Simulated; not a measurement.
# SiO2 (Quartz): field gradients as cell or settings change, part 2 of 4

More tests of how the quadrupolar parameters of SiO2 (Quartz) respond to changes of cell, atoms or settings. The cell is a COD entry. Its positions were relaxed in an earlier run. Planned: z stretched by -2 %, ions relaxed; z stretched by -1 %, ions relaxed; z stretched by +1 %, ions relaxed; z stretched by +2 %, ions relaxed.

DFT, PBE, plane-wave PAW, default files, scalar-relativistic, frozen cores. Earlier steps stand in the parts before.

## (3) Z stretched by -1 %, ions relaxed

input.yaml

```yaml
crystal:
  lattice:
    - [4.775, 0.0, 0.0]
    - [-2.3875, 4.1352713031, 0.0]
    - [0.0, 0.0, 5.251554]
  atoms:
    - { symbol: Si, position: [0.4550977277, 0.0, 0.8333333333] }
    - { symbol: Si, position: [0.0, 0.4550977277, 0.1666666667] }
    - { symbol: Si, position: [0.5449022723, 0.5449022723, 0.5] }
    - { symbol: O, position: [0.4030885748, 0.2910146701, 0.733455789] }
    - { symbol: O, position: [0.2910146701, 0.4030885748, 0.266544211] }
    - { symbol: O, position: [0.7089853299, 0.1120739047, 0.0667891223] }
    - { symbol: O, position: [0.5969114252, 0.8879260953, 0.5998775444] }
    - { symbol: O, position: [0.8879260953, 0.5969114252, 0.4001224556] }
    - { symbol: O, position: [0.1120739047, 0.7089853299, 0.9332108777] }
kpoints:
  mp_grid: { grid: [7, 7, 6] }
scf:
  occupations: { method: fermi_dirac, width: 0.02 }
hamiltonian:
  xc: pbe
  pseudopotentials: { kind: paw, frozen_core: stored }
output:
  forces: true
  stress: true
  populations: true
  efg: { quadrupole_moments_barn: { O: -0.02558 } }
relax:
  f_tol: 0.02
  max_steps: 60
```

Started as:

```sh
$ dft run input.yaml --threads 4 --pin off --max-ram 8192MiB --backend cpu --events-out ev --progress --plain --runs-dir out
```

Output:

```text
Warning: output.stress: scf.convergence.dr2_threshold = 1e-7 eV (the SCF's general default) is looser than the 9e-10 eV advised for a printed stress (1e-10 eV for each atom of the cell: 9). What an SCF threshold leaves in a stress goes as its square root, and in the free energy as the threshold itself, and one threshold admits the most on a small cell: of the crystals measured, under no hybrid functional and no lock of the moments, on runs that ended without the residual-converged pass, on stresses that held no estimate of that error, the worst erred by over 100 MPa in a component at 1e-7 eV an atom and by under 5 at 1e-10. Every solve of this run answers to scf.convergence.dr2_threshold, and the tensor of one is reported: a single SCF on the reported geometry and on this run's grids (its basis.xc_grid and basis.ecutrho_ratio typed), with scf.convergence.dr2_threshold at 9e-10 eV or tighter, prints it and tightens no other solve. Else set scf.convergence.dr2_threshold to 9e-10 eV or tighter. The threshold is an SCF's pass mark: one that does not reach it within its budget of iterations ends unconverged, or closes short of it on a stop that the run arms, and scf.convergence.dr2_threshold's page says what that costs each kind of run
Warning: RAYON_NUM_THREADS=4 ignored (pool sized by the plan → 4); use --threads N
Engine: dft, x86_64-unknown-linux-gnu
Pseudopotentials: kind: paw
Pseudopotential: Si, paw, valence charge 4, recommended cutoff 420 eV (normal), Si.paw
Pseudopotential: O, paw, valence charge 6, recommended cutoff 420 eV (normal), O.paw
Functional definition: PBE
  parameter kappa = 0.804
  parameter beta = 0.06672455060314922
  exchange = pbe_x(kappa = kappa, mu = beta*pi^2/3)
  correlation = pbe_c(beta = beta)
Crystal: 9 atoms, lattice volume = 103.697 Å³
Basis set: ecut = 420 eV, 2003 PW (Γ), exchange–correlation on 64×64×72 points (8 copies of the dense FFT grid, shifted against one another)
Bands: 33, of which v1, the nominal top of the filled ones, is band 24 counted from 1 (23 counted from 0)
Symmetry: 6 space group operations
Space group: P3121 (ITA 152), of the structure as read, at distance tolerance 4.7e-5 Å
k-points: 40 of 294 (time reversal used)
Non-local potential: Si, projectors of the file, l = 0: 2, l = 1: 2, l = 2: 2
Non-local potential: O, projectors of the file, l = 0: 2, l = 1: 2, l = 2: 1
PAW form: soft (Blöchl's): semilocal exchange-correlation on the pseudo side does not see the compensation charge
PAW one-centre angular grid: Si, 110 points (default); XC on 64 Gauss nodes
PAW one-centre angular grid: O, 110 points (default); XC on 64 Gauss nodes
Initial density: superposition of atomic densities (neutral atoms: chi_scale 0, normalization atom), corrected by the library's trained network
Initial wavefunctions: pseudopotential atomic-orbital guess
Functional: x = pbe(κ = 0.804, μ = 0.2195149727645171), c = pbe(β = 0.06672455060314922)
SCF iter   1: F=—  HF=-5321.893721 eV  |F-HF|=—  |Δ(HF+E_count)|=         —  Δρ=1.17e-3  dr2=4.46e-4  ethr=1.77e-3  ⟨swp⟩=7.0  Hψ=6920  notcnv=0  defer=4
preconditioner: auto → Resta (q_TF=auto, 2.400 Å⁻¹)  ε∞=3.2  [insulator: Δε(μ)=6.166 eV  Ē_g=17.128 eV  σ=0.020 eV  W_gap=1.00  n_scr=22 (ndim 8)  ℏωp=25.3 eV  f_vac=0.063  D(μ)=0.00/eV (n_scr^D=0)  ε∞_Penn≈3.2]
SCF iter   2: F=—  HF=-5321.897025 eV  |F-HF|=—  |Δ(HF+E_count)|=   3.30e-3  Δρ=6.18e-4  dr2=1.10e-4  ethr=9.29e-7  ⟨swp⟩=3.0  Hψ=3249  notcnv=0  defer=127
SCF iter   3: F=—  HF=-5321.897552 eV  |F-HF|=—  |Δ(HF+E_count)|=   5.26e-4  Δρ=2.34e-4  dr2=1.98e-5  ethr=2.28e-7  ⟨swp⟩=2.0  Hψ=1970  notcnv=0  defer=127
iter 4 did not close the SCF: its close was put off for the readings that it lacked (scf_convergence_deferred on its scf_iter line)
SCF iter   4: F=-5321.897629 eV  HF=-5321.897626 eV  |F-HF|=2.30e-6  |Δ(HF+E_count)|=   7.47e-5  Δρ=5.30e-5  dr2=1.81e-6  ethr=4.12e-8  ⟨swp⟩=2.0  Hψ=2150  notcnv=0  defer=127
iter 5 did not close the SCF: its close was put off for the readings that it lacked (scf_convergence_deferred on its scf_iter line)
SCF iter   5: F=-5321.897629 eV  HF=-5321.897629 eV  |F-HF|=6.63e-7  |Δ(HF+E_count)|=   2.23e-6  Δρ=2.35e-5  dr2=3.59e-7  ethr=3.77e-9  ⟨swp⟩=2.0  Hψ=1910  notcnv=0  defer=127
SCF iter   6: F=-5321.897629 eV  HF=-5321.897629 eV  |F-HF|=1.11e-8  |Δ(HF+E_count)|=   7.73e-7  Δρ=2.73e-6  dr2=6.22e-9  ethr=7.48e-10  ⟨swp⟩=1.3  Hψ=3630  notcnv=0
SCF 1 converged in 6 iterations: F = -5321.897629 eV  dr2 = 6.22e-9
relax step   1: F+E_penalty+E_count = -5321.89762941 eV  Δ(F+E_penalty+E_count) = +0.000e0 eV  max|allowed force component| = 2.111e-1 eV/Å  Δτ_max = 0.0000 Å  (6 SCF iters, dr2 threshold 1.00e-5 eV, accepted)
Initial density: handed on by an earlier stage of this run
Initial wavefunctions: those handed on with the density
iter 1 solved again at ethr=6.87e-7 eV; its pass at ethr=3.10e-3 eV (dr2=3.30e-4 eV) is discarded
SCF iter   1: F=—  HF=-5321.901080 eV  |F-HF|=—  |Δ(HF+E_count)|=         —  Δρ=6.94e-4  dr2=3.80e-4  ethr=6.87e-7  ⟨swp⟩=2.5  Hψ=4390  notcnv=0  defer=127
preconditioner: auto → Resta (q_TF=auto, 2.400 Å⁻¹)  ε∞=3.2  [insulator: Δε(μ)=6.148 eV  Ē_g=17.109 eV  σ=0.020 eV  W_gap=1.00  n_scr=22 (ndim 8)  ℏωp=25.3 eV  f_vac=0.062  D(μ)=0.00/eV (n_scr^D=0)  ε∞_Penn≈3.2]
SCF iter   2: F=—  HF=-5321.901059 eV  |F-HF|=—  |Δ(HF+E_count)|=   2.07e-5  Δρ=3.00e-4  dr2=8.10e-5  ethr=6.87e-7  ⟨swp⟩=2.2  Hψ=1823  notcnv=0  defer=127
SCF iter   3: F=—  HF=-5321.901030 eV  |F-HF|=—  |Δ(HF+E_count)|=   2.89e-5  Δρ=8.56e-5  dr2=5.00e-6  ethr=1.69e-7  ⟨swp⟩=2.0  Hψ=1913  notcnv=0  defer=127
SCF iter   4: F=-5321.901029 eV  HF=-5321.901029 eV  |F-HF|=8.04e-8  |Δ(HF+E_count)|=   1.14e-6  Δρ=2.31e-5  dr2=3.55e-7  ethr=5.80e-9  ⟨swp⟩=4.0  Hψ=4309  notcnv=0
SCF 2 converged in 4 iterations: F = -5321.901029 eV  dr2 = 3.55e-7
relax step   2: F+E_penalty+E_count = -5321.90102923 eV  Δ(F+E_penalty+E_count) = -3.400e-3 eV  max|allowed force component| = 1.402e-1 eV/Å  Δτ_max = 0.0032 Å  (4 SCF iters, dr2 threshold 2.78e-6 eV, accepted)
SCF iter   1: F=—  HF=-5321.905702 eV  |F-HF|=—  |Δ(HF+E_count)|=         —  Δρ=1.98e-3  dr2=2.87e-3  ethr=7.51e-5  ⟨swp⟩=3.1  Hψ=3657  notcnv=0  defer=126
preconditioner: auto → Resta (q_TF=auto, 2.400 Å⁻¹)  ε∞=3.2  [insulator: Δε(μ)=6.104 eV  Ē_g=17.055 eV  σ=0.020 eV  W_gap=1.00  n_scr=22 (ndim 8)  ℏωp=25.3 eV  f_vac=0.061  D(μ)=0.00/eV (n_scr^D=0)  ε∞_Penn≈3.2]
SCF iter   2: F=—  HF=-5321.904800 eV  |F-HF|=—  |Δ(HF+E_count)|=   9.03e-4  Δρ=8.79e-4  dr2=6.48e-4  ethr=5.97e-6  ⟨swp⟩=2.0  Hψ=2450  notcnv=0  defer=126
SCF iter   3: F=—  HF=-5321.904705 eV  |F-HF|=—  |Δ(HF+E_count)|=   9.43e-5  Δρ=2.68e-4  dr2=4.90e-5  ethr=1.35e-6  ⟨swp⟩=2.0  Hψ=1912  notcnv=0  defer=126
SCF iter   4: F=—  HF=-5321.904695 eV  |F-HF|=—  |Δ(HF+E_count)|=   9.96e-6  Δρ=7.02e-5  dr2=3.35e-6  ethr=1.02e-7  ⟨swp⟩=2.0  Hψ=1914  notcnv=0  defer=126
SCF iter   5: F=-5321.904697 eV  HF=-5321.904697 eV  |F-HF|=1.34e-7  |Δ(HF+E_count)|=   1.33e-6  Δρ=9.65e-6  dr2=8.97e-8  ethr=2.56e-9  ⟨swp⟩=4.0  Hψ=4360  notcnv=0
SCF 3 converged in 5 iterations: F = -5321.904697 eV  dr2 = 8.97e-8
relax step   3: F+E_penalty+E_count = -5321.90469683 eV  Δ(F+E_penalty+E_count) = -3.668e-3 eV  max|allowed force component| = 8.760e-3 eV/Å  Δτ_max = 0.0097 Å  (5 SCF iters, dr2 threshold 1.23e-6 eV, accepted)
iter 1 solved again at ethr=1.93e-10 eV; its pass at ethr=3.10e-3 eV (dr2=9.26e-8 eV) is discarded
SCF iter   1: F=—  HF=-5321.904578 eV  |F-HF|=—  |Δ(HF+E_count)|=         —  Δρ=9.95e-6  dr2=9.27e-8  ethr=1.93e-10  ⟨swp⟩=1.0  Hψ=3600  notcnv=0  defer=126
preconditioner: auto → Resta (q_TF=auto, 2.400 Å⁻¹)  ε∞=3.2  [insulator: Δε(μ)=6.108 eV  Ē_g=17.061 eV  σ=0.020 eV  W_gap=1.00  n_scr=22 (ndim 8)  ℏωp=25.3 eV  f_vac=0.061  D(μ)=0.00/eV (n_scr^D=0)  ε∞_Penn≈3.2]
SCF iter   2: F=—  HF=-5321.904697 eV  |F-HF|=—  |Δ(HF+E_count)|=   1.18e-4  Δρ=5.77e-6  dr2=4.00e-8  ethr=1.93e-10  ⟨swp⟩=4.3  Hψ=4372  notcnv=0
SCF iter   3: F=-5321.904697 eV  HF=-5321.904697 eV  |F-HF|=1.66e-9  |Δ(HF+E_count)|=   7.27e-8  Δρ=2.50e-6  dr2=4.54e-9  ethr=8.33e-11  ⟨swp⟩=2.4  Hψ=4070  notcnv=0
SCF 4 converged in 3 iterations: F = -5321.904697 eV  dr2 = 4.54e-9
relax step   4: F+E_penalty+E_count = -5321.90469685 eV  Δ(F+E_penalty+E_count) = -1.948e-8 eV  max|allowed force component| = 8.762e-3 eV/Å  Δτ_max = 0.0000 Å  (3 SCF iters, accepted)
NSCF: frozen V_eff on 40 k-points
the band table was solved once a step of the walk had ended and its energy, with any forces and stress, was formed, with the checks that follow a solve (7152 applications of the Hamiltonian). They found nothing against the state; the energy, forces and stress were not computed again (output.eigenvalues in the input reference)
SCF converged after 3 iterations
Free energy (F): -5321.904697 eV
Harris-Foulkes:  -5321.904697 eV  (|F-HF|=1.66e-9)
Internal energy: -5321.904697 eV  (E = F + TS)
E sigma→0 (E₀):  -5321.904697 eV
Fermi energy:    6.523589 eV
--- Per-component energies (eV) ---
  E_band       = -158.677324
  E_kinetic    = 1209.999545
  E_local      = -2703.536886  (includes V_loc(G=0)·N_el)
  E_nonlocal   = 361.098493
  E_hartree    = 958.253475
  E_xc         = -614.236782
  E_vxc        = -713.223130  (∫ρ·V_xc dr)
  E_paw        = -2493.513900  (= ΣΔE_a)
  E_vpaw       = -229.535985  (= ΣTr[D̂ρ^β])
  E_aug_tail   = 0.015541  (compensation charges beyond the density's cutoff)
  E_ewald      = -2039.984183
  E_smearing   = -0.000000  (= −TS)
  E_closure    = 0.000000  (closes the sum)
  Σ components = -5321.904697   (vs F -5321.904697, Δ=0.00e0)
--- Forces (eV/Å), atoms counted from 1 ---
  atom   1  Si    -0.00774670     0.00000000     0.00000000
  atom   2  Si     0.00387335    -0.00670884    -0.00000000
  atom   3  Si     0.00387335     0.00670884    -0.00000000
  atom   4  O      0.00701518     0.00537429     0.00090908
  atom   5  O      0.00114668     0.00876247    -0.00090908
  atom   6  O     -0.00816186     0.00338818     0.00090908
  atom   7  O     -0.00816186    -0.00338818    -0.00090908
  atom   8  O      0.00114668    -0.00876247     0.00090908
  atom   9  O      0.00701518    -0.00537429    -0.00090908
  max |Σ_I F_I| component: 2.78e-17 eV/Å
--- Stress (GPa, compression-positive) ---
        6.685981       0.000000      -0.000000
        0.000000       6.685981       0.000000
       -0.000000       0.000000       8.246909
  P = ⅓ Tr σ = 7.2063 GPa (72.063 kbar)
--- PAW observables at the nuclei: V_zz in 10²¹ V/m², potentials from the cell's mean, atoms counted from 1 ---
  atom   1  Si V_zz =    -0.506113   η = 0.3981   by run symmetry: allowed
            electrostatic potential = -1356.102235 V   contact ρ = none
  atom   2  Si V_zz =    -0.506113   η = 0.3981   by run symmetry: allowed
            electrostatic potential = -1356.102235 V   contact ρ = none
  atom   3  Si V_zz =    -0.506113   η = 0.3981   by run symmetry: allowed
            electrostatic potential = -1356.102235 V   contact ρ = none
  atom   4  O  V_zz =    +8.918455   η = 0.3614   by run symmetry: allowed   C_q = -5.5163 MHz
            electrostatic potential = -620.391030 V   contact ρ = none
  atom   5  O  V_zz =    +8.918455   η = 0.3614   by run symmetry: allowed   C_q = -5.5163 MHz
            electrostatic potential = -620.391030 V   contact ρ = none
  atom   6  O  V_zz =    +8.918455   η = 0.3614   by run symmetry: allowed   C_q = -5.5163 MHz
            electrostatic potential = -620.391030 V   contact ρ = none
  atom   7  O  V_zz =    +8.918455   η = 0.3614   by run symmetry: allowed   C_q = -5.5163 MHz
            electrostatic potential = -620.391030 V   contact ρ = none
  atom   8  O  V_zz =    +8.918455   η = 0.3614   by run symmetry: allowed   C_q = -5.5163 MHz
            electrostatic potential = -620.391030 V   contact ρ = none
  atom   9  O  V_zz =    +8.918455   η = 0.3614   by run symmetry: allowed   C_q = -5.5163 MHz
            electrostatic potential = -620.391030 V   contact ρ = none
--- Band table (eV; the first three rows and the last of 40) ---
  k-point 0: bands = ["-16.0343", "-14.3866", "-14.3866", "-13.7642", "-13.7642", "-13.6446", "-4.4443", "-4.4443", "-1.9664", "-1.8020", "-1.6114", "-1.6114", "0.4084", "0.4084", "0.8490", "1.0511", "2.0894", "2.0894", "2.2026", "2.3314", "2.3581", "2.3581", "3.2530", "3.2530", "9.5491", "12.7748", "12.7748", "13.8915", "13.8915", "14.8936", "15.2845", "15.4786", "15.4786"]
  k-point 1: bands = ["-15.9724", "-14.7643", "-14.0722", "-13.7662", "-13.7472", "-13.6548", "-4.9658", "-3.8103", "-2.0734", "-1.7986", "-1.7782", "-1.4031", "0.2524", "0.6467", "0.8436", "1.1797", "1.9616", "2.0757", "2.1162", "2.2234", "2.3170", "2.3509", "3.2519", "3.3231", "9.8531", "12.5618", "12.9831", "13.3613", "14.1710", "14.6225", "15.2238", "15.2562", "15.6285"]
  k-point 2: bands = ["-15.7924", "-15.1550", "-13.8640", "-13.7491", "-13.7283", "-13.6821", "-5.3048", "-3.1655", "-2.2788", "-1.9013", "-1.8822", "-1.1946", "0.3365", "0.7718", "0.8694", "1.3639", "1.6841", "1.7685", "2.0219", "2.0630", "2.2884", "2.5869", "3.2380", "3.3241", "10.6283", "12.5605", "12.6790", "12.9169", "13.9038", "14.4663", "15.0675", "15.2808", "15.5256"]
  k-point 39: bands = ["-15.3194", "-14.8521", "-14.5635", "-13.8823", "-13.8270", "-13.8163", "-4.2022", "-3.6845", "-2.8704", "-1.5603", "-1.4491", "-1.3572", "0.1228", "0.4582", "0.7885", "1.3995", "1.6483", "1.6791", "2.3537", "2.4296", "2.4783", "2.7230", "2.8584", "3.0644", "12.5128", "12.9828", "13.2893", "13.4057", "13.7728", "14.0028", "14.6114", "14.8968", "15.0558"]
--- Relaxed structure (4 steps of the walk, 4 accepted, 0 SCFs on fresh bases) ---
  F+E_penalty+E_count = -5321.90469685 eV   max|allowed force component| = 8.762e-3 eV/Å
  atoms:
    - { symbol: Si, position: [0.4538241569928059, -5.826312192095544e-21, 0.8333333333333335] }
    - { symbol: Si, position: [0.0, 0.4538241569928059, 0.16666666666666669] }
    - { symbol: Si, position: [0.5461758430071941, 0.5461758430071942, 0.5000000000000001] }
    - { symbol: O, position: [0.4021570008934162, 0.2921042033972525, 0.7353178906525831] }
    - { symbol: O, position: [0.2921042033972525, 0.4021570008934162, 0.26468210934741704] }
    - { symbol: O, position: [0.7078957966027475, 0.1100527974961637, 0.06865122398591635] }
    - { symbol: O, position: [0.5978429991065838, 0.8899472025038364, 0.5980154426807504] }
    - { symbol: O, position: [0.8899472025038364, 0.5978429991065838, 0.4019845573192498] }
    - { symbol: O, position: [0.11005279749616376, 0.7078957966027476, 0.9313487760140841] }
--- Löwdin populations: 9 sites ---
  site symbol       q [e]
     0     Si      2.2198
     1     Si      2.2198
     2     Si      2.2198
     3      O      6.7811
     4      O      6.7811
     5      O      6.7811
     6      O      6.7811
     7      O      6.7811
     8      O      6.7811
  spilling = 0.013627 (of n_electrons = 48.000000)
```

Run time: 12 s. Hardware: 4 threads of Intel Xeon Platinum 8259CL at 2.50GHz (Skylake/Cascade Lake), shared host; peak memory 0.54 GiB.

The steps of the relaxation:

```csv
step,energy change (eV),largest force component (eV/Å)
1,0.0000,0.211
2,-0.0034,0.140
3,-0.0071,0.009
4,-0.0071,0.009
```

Atom 7 and its like (O) moved farthest, 0.013 Å; the mean move was 0.011 Å.

At the end: gap on the mesh 6.11 eV, largest force 0.009 eV/Å, pressure 7.2 GPa.

What changed since step 2 (V_zz in 10²¹ V/m²):

```csv
site,atoms,"V_zz, step 2","V_zz, step 3","η, step 2","η, step 3"
Si,"1, 2, 3",-0.47,-0.51,0.12,0.40
O,"4, 5, 6, …",8.83,8.92,0.38,0.36
```

The sizes of the gradients above 0.15 moved by 9 % at Si (-0.47 to -0.51). With rigid cores the core electrons don't respond to the crystal's field.

[end of part 2 of 4]
